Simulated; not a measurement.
**Zr2CuSi2: a trial structure relaxed**

The task: take a trial cell of Zr2CuSi2 to zero force and stress.

Method: DFT PBE, scalar-relativistic, plane waves, PAW.

## Step 1: The starting structure

The structure is tetragonal, space group P4/mmm (No. 123). Conventional cell: a = 3.953 Å, b = 3.953 Å, c = 5.428 Å, α = 90.00°, β = 90.00°, γ = 90.00°. Zr (site symmetry mmm) is surrounded by 4 Si at 2.57 Å and 4 Zr at 2.80 Å. Si (site symmetry 4mm) has 1 Si at 2.14 Å and 4 Zr at 2.57 Å and 4 Cu at 2.99 Å in its first shell of neighbours. Cu (site symmetry 4/mmm) has 8 Si at 2.99 Å and 8 Zr at 3.36 Å in its first shell of neighbours.

Coordinates:

```xyz
5
Lattice="3.9530 0.0000 0.0000 0.0000 3.9530 0.0000 0.0000 0.0000 5.4276" Properties=species:S:1:pos:R:3 pbc="T T T"
Zr    1.9765    0.0000    2.7138
Zr    0.0000    1.9765    2.7138
Si    1.9765    1.9765    4.3572
Si    1.9765    1.9765    1.0704
Cu    0.0000    0.0000    0.0000
```

A structure generator made this guess: species swapped into a database cell of CeMg2Si2 (P4/mmm, No. 123), with Cu on the Ce sites and Zr on the Mg sites. Lengths come from tabulated atomic sizes and are only a guess.

## Step 2: Probe: one point on a coarse mesh

The input, input.yaml:

```yaml
crystal:
  lattice:
    - [3.95299407, 0.0, 0.0]
    - [0.0, 3.95299407, 0.0]
    - [0.0, 0.0, 5.42756214]
  atoms:
    - { symbol: Zr, position: [0.5, 0.0, 0.5] }
    - { symbol: Zr, position: [0.0, 0.5, 0.5] }
    - { symbol: Si, position: [0.5, 0.5, 0.80279011] }
    - { symbol: Si, position: [0.5, 0.5, 0.19720989] }
    - { symbol: Cu, position: [0.0, 0.0, 0.0] }
basis:
  ecutwfc: 420
kpoints:
  mp_grid: { grid: [4, 4, 4] }
hamiltonian:
  xc: pbe
scf:
  occupations: { method: gaussian, width: 0.1 }
  lower_state_search: "off"
output:
  forces: true
  stress: true
  eigenvalues: true
```

On the command line:

```
> dft run input.yaml --threads 1 --pin off --max-ram 2560MiB --backend cpu --events-out ev --progress --plain --runs-dir out
```

The log of the run, shortened:

```text
[...]
SCF converged after 8 iterations
Free energy (F): -16262.480872 eV
[...]
E sigma→0 (E₀):  -16262.470700 eV
Entropy (-TS):   -0.020343 eV (-4.069 meV/atom)
Fermi energy:    13.114335 eV
[...]
--- Forces (eV/Å), atoms counted from 1 ---
  atom   1  Zr     0.00000000     0.00000000     0.00000000
  atom   2  Zr     0.00000000     0.00000000     0.00000000
  atom   3  Si     0.00000000     0.00000000     1.07348456
  atom   4  Si     0.00000000     0.00000000    -1.07348456
  atom   5  Cu     0.00000000     0.00000000     0.00000000
[...]
--- Stress (GPa, compression-positive) ---
       22.214751       0.000000       0.000000
        0.000000      22.214751       0.000000
        0.000000       0.000000      22.615892
  P = ⅓ Tr σ = 22.3485 GPa (223.485 kbar)
--- Band table (eV; the first three rows and the last of 18) ---
[...]
```

Wall time 6.6 s (1 thread of Arm Neoverse N1, shared host); peak memory 0.36 GiB.

From the probe: pressure 22.3 GPa, largest force 1.07 eV/Å, gap on this mesh none (metal). A guess like this is first relaxed loosely on the coarse mesh.

(Continued in part 2 of 3.)
